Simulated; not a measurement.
# C₄H₁₁B: a spread of methods and bases

How do the results and run time of C₄H₁₁B respond when the settings are drawn wide?

Program: an electronic-structure code, Gaussian basis. Level of theory: the settings change from run to run. These are calculated values, not measurements.

### 1 The molecule

The structure was relaxed beforehand with PBE0-D4 in a triple-zeta def2 set.

SMILES `BCC(C)C`, 16 atoms, charge 0, spin multiplicity 1.

Atoms are counted from 1 here; the program's logs count them from 0.

Bond lengths: B1–C2 1.548 Å, B1–H6 1.199 Å, B1–H7 1.200 Å, C2–C3 1.526 Å, C2–H8 1.109 Å, C2–H9 1.099 Å, C3–C4 1.521 Å, C3–C5 1.522 Å, C3–H10 1.098 Å, C4–H11 1.093 Å, C4–H12 1.095 Å, C4–H13 1.093 Å, C5–H14 1.095 Å, C5–H15 1.093 Å, C5–H16 1.094 Å. Angles: C2–B1–H6 120.3°, C2–B1–H7 121.4°, H6–B1–H7 118.2°, B1–C2–C3 118.5°, B1–C2–H8 101.5°, B1–C2–H9 111.6°, C3–C2–H8 109.9°, C3–C2–H9 110.8°, H8–C2–H9 102.9°, C2–C3–C4 111.8°, C2–C3–C5 110.4°, C2–C3–H10 107.6°, C4–C3–C5 110.9°, C4–C3–H10 108.2°, C5–C3–H10 107.8°, C3–C4–H11 111.5°, C3–C4–H12 110.6°, C3–C4–H13 111.4° and more.

As a file:

```mol
C4H11B
  3D, bonds by distance, orders not assigned

 16 15  0  0  0  0  0  0  0  0999 V2000
   -0.3663    1.9001    1.1605 B   0  0
    0.2024    0.4716    0.9799 C   0  0
    0.2607   -0.1167   -0.4271 C   0  0
    1.0825   -1.3964   -0.4698 C   0  0
   -1.1449   -0.3568   -0.9591 C   0  0
   -0.6292    2.3122    2.2550 H   0  0
   -0.4918    2.6454    0.2279 H   0  0
    1.2287    0.5903    1.3828 H   0  0
   -0.2565   -0.2386    1.6819 H   0  0
    0.7442    0.6236   -1.0773 H   0  0
    1.1343   -1.8052   -1.4824 H   0  0
    0.6379   -2.1619    0.1746 H   0  0
    2.1052   -1.2254   -0.1233 H   0  0
   -1.6757   -1.0810   -0.3321 H   0  0
   -1.1253   -0.7514   -1.9781 H   0  0
   -1.7292    0.5677   -0.9692 H   0  0
  1  2  8  0
  2  3  8  0
  3  4  8  0
  3  5  8  0
  1  6  8  0
  1  7  8  0
  2  8  8  0
  2  9  8  0
  3 10  8  0
  4 11  8  0
  4 12  8  0
  4 13  8  0
  5 14  8  0
  5 15  8  0
  5 16  8  0
M  END
```

### 2 PBE0-DH/def2-SVPD

Set apart from the defaults: charge -1, multiplicity 2, atoms shaken by 0.08 Å.

Input file in.yaml:

```yaml
crystal:
  periodic: [false, false, false]
  atoms:
    - {symbol: B, position_ang: [-0.299243, 1.814829, 1.150928]}
    - {symbol: C, position_ang: [0.240791, 0.571862, 1.074945]}
    - {symbol: C, position_ang: [0.261281, -0.190339, -0.471815]}
    - {symbol: C, position_ang: [1.083346, -1.451443, -0.410637]}
    - {symbol: C, position_ang: [-1.114737, -0.388838, -1.132866]}
    - {symbol: H, position_ang: [-0.732342, 2.257033, 2.226041]}
    - {symbol: H, position_ang: [-0.419713, 2.639738, 0.242490]}
    - {symbol: H, position_ang: [1.238902, 0.601708, 1.341937]}
    - {symbol: H, position_ang: [-0.141741, -0.227031, 1.604665]}
    - {symbol: H, position_ang: [0.895637, 0.621166, -0.970616]}
    - {symbol: H, position_ang: [1.089585, -1.850363, -1.506483]}
    - {symbol: H, position_ang: [0.626684, -2.043039, 0.164653]}
    - {symbol: H, position_ang: [2.168052, -1.235080, -0.119856]}
    - {symbol: H, position_ang: [-1.677720, -1.118294, -0.408066]}
    - {symbol: H, position_ang: [-1.164061, -0.686475, -2.024693]}
    - {symbol: H, position_ang: [-1.606948, 0.399220, -0.964845]}
basis:
  gaussian: {orbitals: def2-SVPD}
total_charge: -1
magnetization: {spin_polarized: true, initial_magnetization: 1}
hamiltonian: {xc: {name: PBE0-DH}}
```

Run with:

```
> dft run in.yaml --threads 4 --pin off --events-out ev --progress --plain --max-ram 10444MiB
```

What it wrote:

```text
Functional definition: PBE0-DH
  name "PBE0-DH"
  cite "Brémond & Adamo, J. Chem. Phys. 135, 024106 (2011) doi:10.1063/1.3604569"
  cite "Perdew, Burke & Ernzerhof, Phys. Rev. Lett. 77, 3865 (1996) doi:10.1103/PhysRevLett.77.3865"
  parameter a = 1/2
  parameter c = 1/8
  exchange = (1 - a)*pbe_x + a*exact_x
  correlation = (1 - c)*pbe_c + c*(mp2_os + mp2_ss)
1876 factors; integrals over basis functions are off by at most 1.1e-3 eV
mean field evaluation 1: about -4981.4650 eV, gradient 2.9e1 eV
mean field evaluation 2: about -4981.6046 eV, gradient 2.9e1 eV
mean field evaluation 4: about -4986.1313 eV, gradient 5.8e0 eV
mean field evaluation 8: about -4986.3639 eV, gradient 4.3e-1 eV
mean field evaluation 16: about -4986.3720 eV, gradient 1.3e-2 eV
mean field evaluation 32: about -4986.3720 eV, gradient 7.8e-6 eV
mean field -4986.37202943 eV, -183.2457921974 hartree, gradient 3.2e-6 eV, S^2 0.755384; 4 other end points of the search recorded, 0 dependent functions left out
5 core orbitals not correlated: weight in the atoms' cores, before any rotation towards them, 1.000 or more for the frozen orbitals, at most 0.000 for the correlated occupied ones
reference -4986.37206037 eV, -183.2457933344 hartree; 16, 15 occupied and 167, 168 virtual orbitals, 1876 factors
second order -24.40215220 eV of doubles, -0.00000000 eV of singles
Total energy: -4989.42232940 eV, -183.3578886535 hartree
```

Run time: 13 s. Hardware: 4 threads of Arm Neoverse V1, shared host; peak memory 0.8 GiB.

⟨S²⟩ 0.755.

### 3 wB97X/aug-cc-pVDZ

Options: density fitting with def2-universal-jkfit, finite nuclei.

Input file in.yaml:

```yaml
crystal:
  periodic: [false, false, false]
  atoms:
    - {symbol: B, position_ang: [-0.366311, 1.900103, 1.160509]}
    - {symbol: C, position_ang: [0.202388, 0.471603, 0.979902]}
    - {symbol: C, position_ang: [0.260715, -0.116740, -0.427075]}
    - {symbol: C, position_ang: [1.082482, -1.396379, -0.469761]}
    - {symbol: C, position_ang: [-1.144903, -0.356793, -0.959088]}
    - {symbol: H, position_ang: [-0.629181, 2.312168, 2.254981]}
    - {symbol: H, position_ang: [-0.491829, 2.645378, 0.227880]}
    - {symbol: H, position_ang: [1.228714, 0.590284, 1.382761]}
    - {symbol: H, position_ang: [-0.256492, -0.238623, 1.681863]}
    - {symbol: H, position_ang: [0.744236, 0.623593, -1.077293]}
    - {symbol: H, position_ang: [1.134341, -1.805208, -1.482412]}
    - {symbol: H, position_ang: [0.637873, -2.161868, 0.174644]}
    - {symbol: H, position_ang: [2.105226, -1.225363, -0.123259]}
    - {symbol: H, position_ang: [-1.675729, -1.081004, -0.332107]}
    - {symbol: H, position_ang: [-1.125312, -0.751442, -1.978079]}
    - {symbol: H, position_ang: [-1.729215, 0.567691, -0.969166]}
basis:
  gaussian: {orbitals: aug-cc-pVDZ, fitting: {mean_field: def2-universal-jkfit}, nuclear_model: gaussian}
hamiltonian: {xc: {name: wB97X}}
output: {forces: true}
```

Same command.

What it wrote:

```text
Functional definition: wB97X
  name "wB97X"
  cite "Chai & Head-Gordon, J. Chem. Phys. 128, 084106 (2008) doi:10.1063/1.2834918"
  cite "Becke, J. Chem. Phys. 107, 8554 (1997) doi:10.1063/1.475007"
  parameter omega = 0.3/bohr
  parameter cx = 0.157706
  parameter cx1 = 0.726479
  parameter cx2 = 1.04760
  parameter cx3 = -5.70635
  parameter cx4 = 13.2794
  parameter css1 = -4.33879
  parameter css2 = 18.2308
  parameter css3 = -31.7430
  parameter css4 = 17.2901
  parameter cos1 = 2.37031
  parameter cos2 = -11.3995
  parameter cos3 = 6.58405
  parameter cos4 = -3.78132
  # The coefficients of nought are those of the uniform gas.
  exchange = spin_sum(e_x_unif_sr(omega)*poly(b97_u_x, 1 - cx, cx1, cx2, cx3, cx4)) + cx*exact_x_sr(omega)
      + exact_x_lr(omega)
  correlation = spin_sum(e_c_pw_same_spin*poly(b97_u_same, 1, css1, css2, css3, css4))
      + integral(e_c_pw_opposite_spin*poly(b97_u_opposite, 1, cos1, cos2, cos3, cos4))
573 factors; integrals over basis functions are off by at most 2.5e-1 eV
573 factors; integrals over basis functions are off by at most 7.8e-4 eV
mean field evaluation 1: about -4995.3033 eV, gradient 5.4e1 eV
mean field evaluation 2: about -4998.6850 eV, gradient 4.1e1 eV
mean field evaluation 4: about -5002.7114 eV, gradient 1.6e0 eV
mean field evaluation 8: about -5002.7163 eV, gradient 6.0e-2 eV
mean field evaluation 16: about -5002.7163 eV, gradient 4.9e-5 eV
mean field -5002.71632782 eV, -183.8464340846 hartree, gradient 4.9e-5 eV, S^2 0.000000; 0 other end points of the search recorded, 0 dependent functions left out
the calculation of the forces begins
reference -5002.71623433 eV, -183.8464306489 hartree; 20, 20 occupied and 194, 194 virtual orbitals, 573 factors
Total energy: -5002.71623433 eV, -183.8464306489 hartree
Atom 0 at    -0.366311     1.900103     1.160509 Å, force    -0.032920     0.041062     0.020689 eV/Å
Atom 1 at     0.202388     0.471603     0.979902 Å, force     0.077486    -0.072858     0.006859 eV/Å
Atom 2 at     0.260715    -0.116740    -0.427075 Å, force    -0.016495     0.001727     0.019428 eV/Å
Atom 3 at     1.082482    -1.396379    -0.469761 Å, force     0.000283     0.015255    -0.005147 eV/Å
Atom 4 at    -1.144903    -0.356793    -0.959088 Å, force     0.015374     0.011178    -0.004865 eV/Å
Atom 5 at    -0.629181     2.312168     2.254981 Å, force    -0.044361     0.068991     0.186930 eV/Å
Atom 6 at    -0.491829     2.645378     0.227880 Å, force    -0.022795     0.121101    -0.174279 eV/Å
Atom 7 at     1.228714     0.590284     1.382761 Å, force     0.126590     0.023423     0.045393 eV/Å
Atom 8 at    -0.256492    -0.238623     1.681863 Å, force    -0.093036    -0.108608     0.104971 eV/Å
Atom 9 at     0.744236     0.623593    -1.077293 Å, force     0.081143     0.117807    -0.110029 eV/Å
Atom 10 at     1.134341    -1.805208    -1.482412 Å, force     0.011239    -0.074612    -0.197399 eV/Å
Atom 11 at     0.637873    -2.161868     0.174644 Å, force    -0.093485    -0.144924     0.129193 eV/Å
Atom 12 at     2.105226    -1.225363    -0.123259 Å, force     0.198800     0.036071     0.062925 eV/Å
Atom 13 at    -1.675729    -1.081004    -0.332107 Å, force    -0.093801    -0.141906     0.127243 eV/Å
Atom 14 at    -1.125312    -0.751442    -1.978079 Å, force     0.002830    -0.070724    -0.200374 eV/Å
Atom 15 at    -1.729215     0.567691    -0.969166 Å, force    -0.116852     0.177017    -0.011537 eV/Å
Dipole moment:     0.069123    -0.106119    -0.022663 e Å
```

Run time: 7 s. Hardware: 4 threads of Arm Neoverse V1, shared host; peak memory 0.59 GiB.

Largest force 0.215 eV/Å, dipole 0.62 D.

### 4 RPBE/x2c-TZVPPall

This run has charge -1, multiplicity 2.

Edit in.yaml of step 3 so:

```diff
@@ -20,4 +20,6 @@
 basis:
-  gaussian: {orbitals: aug-cc-pVDZ, fitting: {mean_field: def2-universal-jkfit}, nuclear_model: gaussian}
-hamiltonian: {xc: {name: wB97X}}
+  gaussian: {orbitals: x2c-TZVPPall}
+total_charge: -1
+magnetization: {spin_polarized: true, initial_magnetization: 1}
+hamiltonian: {xc: {name: RPBE}}
 output: {forces: true}
```

Same command.

What it wrote:

```text
Functional definition: RPBE
  name "RPBE"
  cite "Hammer, Hansen & Nørskov, Phys. Rev. B 59, 7413 (1999) doi:10.1103/PhysRevB.59.7413"
  cite "Perdew, Burke & Ernzerhof, Phys. Rev. Lett. 77, 3865 (1996) doi:10.1103/PhysRevLett.77.3865"
  parameter kappa = 0.804
  parameter beta = 0.06672455060314922
  exchange = rpbe_x(kappa = kappa, mu = beta*pi^2/3)
  correlation = pbe_c(beta = beta)
1539 factors; their error is unknown
mean field evaluation 1: about -4994.1734 eV, gradient 4.8e1 eV
mean field evaluation 2: about -4947.2178 eV, gradient 9.3e1 eV
mean field evaluation 4: about -5006.6478 eV, gradient 8.0e0 eV
mean field evaluation 8: about -5006.9436 eV, gradient 2.9e-1 eV
mean field evaluation 16: about -5006.9020 eV, gradient 9.5e-3 eV
mean field evaluation 32: about -5006.0709 eV, gradient 2.4e0 eV
mean field -5006.90198644 eV, -184.0002542017 hartree, gradient 2.4e-5 eV, S^2 0.753708; 3 other end points of the search recorded, 0 dependent functions left out
the calculation of the forces begins
reference -5006.90203780 eV, -184.0002560891 hartree; 21, 20 occupied and 288, 289 virtual orbitals, 1539 factors
Total energy: -5006.90203780 eV, -184.0002560891 hartree
Relativity: scalar
Atom 0 at    -0.366311     1.900103     1.160509 Å, force    -1.027724     1.213035    -0.028691 eV/Å
Atom 1 at     0.202388     0.471603     0.979902 Å, force     0.897988    -0.385352     0.452070 eV/Å
Atom 2 at     0.260715    -0.116740    -0.427075 Å, force    -0.043197     0.068482     0.297382 eV/Å
Atom 3 at     1.082482    -1.396379    -0.469761 Å, force     0.130438    -0.211520    -0.156694 eV/Å
Atom 4 at    -1.144903    -0.356793    -0.959088 Å, force    -0.215380    -0.000569    -0.272930 eV/Å
Atom 5 at    -0.629181     2.312168     2.254981 Å, force    -0.081658     0.194633     0.541040 eV/Å
Atom 6 at    -0.491829     2.645378     0.227880 Å, force     0.013770     0.367636    -0.446883 eV/Å
Atom 7 at     1.228714     0.590284     1.382761 Å, force     0.449732    -0.484494    -0.140915 eV/Å
Atom 8 at    -0.256492    -0.238623     1.681863 Å, force    -0.232354    -0.389155     0.060249 eV/Å
Atom 9 at     0.744236     0.623593    -1.077293 Å, force     0.126110     0.221826    -0.156163 eV/Å
Atom 10 at     1.134341    -1.805208    -1.482412 Å, force     0.061452    -0.236734    -0.377653 eV/Å
Atom 11 at     0.637873    -2.161868     0.174644 Å, force    -0.100687    -0.225222     0.178827 eV/Å
Atom 12 at     2.105226    -1.225363    -0.123259 Å, force     0.273491     0.059828     0.132518 eV/Å
Atom 13 at    -1.675729    -1.081004    -0.332107 Å, force    -0.172658    -0.183513     0.177764 eV/Å
Atom 14 at    -1.125312    -0.751442    -1.978079 Å, force    -0.004408    -0.221022    -0.416766 eV/Å
Atom 15 at    -1.729215     0.567691    -0.969166 Å, force    -0.074915     0.212141     0.156847 eV/Å
Dipole moment:     0.405688    -1.525885    -0.873373 e Å
```

Wall time 8.5 s (4 threads of Arm Neoverse V1, shared host); peak memory 0.63 GiB.

Largest force 1.590 eV/Å, ⟨S²⟩ 0.754.

### 5 r2SCAN/STO-3G

Options: unrestricted orbitals, atoms shaken by 0.15 Å, D3(BJ) dispersion.

Input file in.yaml:

```yaml
crystal:
  periodic: [false, false, false]
  atoms:
    - {symbol: B, position_ang: [-0.518980, 1.972605, 1.012951]}
    - {symbol: C, position_ang: [0.198194, 0.360861, 0.928483]}
    - {symbol: C, position_ang: [0.519687, 0.037451, -0.222678]}
    - {symbol: C, position_ang: [0.730009, -1.418340, -0.544288]}
    - {symbol: C, position_ang: [-1.003512, -0.441291, -0.897297]}
    - {symbol: H, position_ang: [-0.533425, 2.354560, 2.324772]}
    - {symbol: H, position_ang: [-0.380250, 2.754886, 0.008048]}
    - {symbol: H, position_ang: [1.097513, 0.582912, 1.356285]}
    - {symbol: H, position_ang: [-0.214929, -0.053454, 1.721045]}
    - {symbol: H, position_ang: [0.449775, 0.619187, -1.223308]}
    - {symbol: H, position_ang: [0.917341, -1.899828, -1.875411]}
    - {symbol: H, position_ang: [0.676720, -2.023919, 0.418098]}
    - {symbol: H, position_ang: [1.721295, -1.228727, -0.303577]}
    - {symbol: H, position_ang: [-1.819779, -0.959984, -0.335024]}
    - {symbol: H, position_ang: [-1.082927, -0.653801, -1.903091]}
    - {symbol: H, position_ang: [-1.349374, 0.600105, -1.085450]}
basis:
  gaussian: {orbitals: STO-3G}
magnetization: {spin_polarized: true, initial_magnetization: 0}
hamiltonian: {xc: {name: r2SCAN}, dispersion: d3bj}
output: {forces: true}
```

Launched as before.

What it wrote:

```text
Warning: the engine holds no damping parameters fitted to this dispersion correction and functional, so the run takes those fitted to r2scan beside the three-body term, which d3bj leaves out (hamiltonian.dispersion, under Limitations)
Functional definition: r2SCAN
  name "r2SCAN"
  cite "Furness, Kaplan, Ning, Perdew & Sun, J. Phys. Chem. Lett. 11, 8208 (2020) doi:10.1021/acs.jpclett.0c02405"
  cite "Furness, Kaplan, Ning, Perdew & Sun, J. Phys. Chem. Lett. 11, 9248 (2020) doi:10.1021/acs.jpclett.0c03077"
  parent r2scan
  parameter k0 = 0.174
  parameter k1 = 0.065
  parameter a1 = 4.9479
  exchange = r2scan_x(k0 = k0, k1 = k1, a1 = a1)
  correlation = r2scan_c
505 factors; integrals over basis functions are off by at most 7.7e-5 eV
mean field evaluation 1: about -4927.8230 eV, gradient 7.4e0 eV
mean field evaluation 2: about -4927.0470 eV, gradient 1.2e1 eV
mean field evaluation 4: about -4928.2086 eV, gradient 7.6e-1 eV
mean field evaluation 8: about -4928.0445 eV, gradient 4.2e-2 eV
mean field -4928.04447850 eV, -181.1022942365 hartree, gradient 3.6e-5 eV, S^2 0.000000; 0 other end points of the search recorded, 0 dependent functions left out
the calculation of the forces begins
reference -4928.04448622 eV, -181.1022945201 hartree; 20, 20 occupied and 16, 16 virtual orbitals, 505 factors
Total energy: -4928.14198329 eV, -181.1058774711 hartree
Atom 0 at    -0.518980     1.972605     1.012951 Å, force     3.214440    -0.271043     2.203396 eV/Å
Atom 1 at     0.198194     0.360861     0.928483 Å, force    -3.641404    13.216826    11.522620 eV/Å
Atom 2 at     0.519687     0.037451    -0.222678 Å, force    -6.998699    -7.272331   -22.287248 eV/Å
Atom 3 at     0.730009    -1.418340    -0.544288 Å, force     7.973113    -4.320868    -1.797331 eV/Å
Atom 4 at    -1.003512    -0.441291    -0.897297 Å, force    -4.091491     5.665173     1.707985 eV/Å
Atom 5 at    -0.533425     2.354560     2.324772 Å, force    -0.675175    -0.620566    -3.885495 eV/Å
Atom 6 at    -0.380250     2.754886     0.008048 Å, force    -0.865822    -1.458997     2.078777 eV/Å
Atom 7 at     1.097513     0.582912     1.356285 Å, force     3.961986     2.131828     2.985859 eV/Å
Atom 8 at    -0.214929    -0.053454     1.721045 Å, force    -3.461848    -4.479702     3.395918 eV/Å
Atom 9 at     0.449775     0.619187    -1.223308 Å, force     2.776032     0.413202     2.679229 eV/Å
Atom 10 at     0.917341    -1.899828    -1.875411 Å, force    -1.763320     1.688660     5.773162 eV/Å
Atom 11 at     0.676720    -2.023919     0.418098 Å, force    -2.357304    -0.432921    -1.847383 eV/Å
Atom 12 at     1.721295    -1.228727    -0.303577 Å, force     5.318963    -2.144760    -0.890070 eV/Å
Atom 13 at    -1.819779    -0.959984    -0.335024 Å, force     1.262013     0.045076     0.156949 eV/Å
Atom 14 at    -1.082927    -0.653801    -1.903091 Å, force     0.981676    -2.476807    -3.083683 eV/Å
Atom 15 at    -1.349374     0.600105    -1.085450 Å, force    -1.633160     0.317230     1.287314 eV/Å
Dipole moment:    -0.043429     0.000742    -0.006873 e Å
```

Wall time 2.2 s (4 threads of Arm Neoverse V1, shared host).

Largest force 24.466 eV/Å, dipole 0.21 D, ⟨S²⟩ 0.000.

### 6 rPW86-PBE/def2-TZVP

Input file in.yaml:

```yaml
crystal:
  periodic: [false, false, false]
  atoms:
    - {symbol: B, position_ang: [-0.366311, 1.900103, 1.160509]}
    - {symbol: C, position_ang: [0.202388, 0.471603, 0.979902]}
    - {symbol: C, position_ang: [0.260715, -0.116740, -0.427075]}
    - {symbol: C, position_ang: [1.082482, -1.396379, -0.469761]}
    - {symbol: C, position_ang: [-1.144903, -0.356793, -0.959088]}
    - {symbol: H, position_ang: [-0.629181, 2.312168, 2.254981]}
    - {symbol: H, position_ang: [-0.491829, 2.645378, 0.227880]}
    - {symbol: H, position_ang: [1.228714, 0.590284, 1.382761]}
    - {symbol: H, position_ang: [-0.256492, -0.238623, 1.681863]}
    - {symbol: H, position_ang: [0.744236, 0.623593, -1.077293]}
    - {symbol: H, position_ang: [1.134341, -1.805208, -1.482412]}
    - {symbol: H, position_ang: [0.637873, -2.161868, 0.174644]}
    - {symbol: H, position_ang: [2.105226, -1.225363, -0.123259]}
    - {symbol: H, position_ang: [-1.675729, -1.081004, -0.332107]}
    - {symbol: H, position_ang: [-1.125312, -0.751442, -1.978079]}
    - {symbol: H, position_ang: [-1.729215, 0.567691, -0.969166]}
basis:
  gaussian: {orbitals: def2-TZVP}
hamiltonian: {xc: {name: rPW86-PBE}}
```

The command is unchanged.

What it wrote:

```text
Functional definition: rPW86-PBE
  name "rPW86-PBE"
  cite "Murray, Lee & Langreth, J. Chem. Theory Comput. 5, 2754 (2009) doi:10.1021/ct900365q"
  cite "Perdew, Burke & Ernzerhof, Phys. Rev. Lett. 77, 3865 (1996) doi:10.1103/PhysRevLett.77.3865"
  parent pbe
  exchange = rpw86_x
  correlation = pbe_c
1373 factors; their error is unknown
mean field evaluation 1: about -4996.6255 eV, gradient 9.2e1 eV
mean field evaluation 2: about -4934.8372 eV, gradient 1.7e2 eV
mean field evaluation 4: about -5016.9026 eV, gradient 1.5e1 eV
mean field evaluation 8: about -5017.3853 eV, gradient 2.4e-1 eV
mean field evaluation 16: about -5017.3298 eV, gradient 5.5e-4 eV
mean field -5017.32984464 eV, -184.3834709221 hartree, gradient 1.3e-5 eV, S^2 0.000000; 0 other end points of the search recorded, 0 dependent functions left out
reference -5017.32997614 eV, -184.3834757547 hartree; 20, 20 occupied and 201, 201 virtual orbitals, 1373 factors
Total energy: -5017.32997614 eV, -184.3834757547 hartree
```

Wall time 5.5 s (4 threads of Arm Neoverse V1, shared host); peak memory 0.32 GiB.

(Part 1 of 2 ends here.)
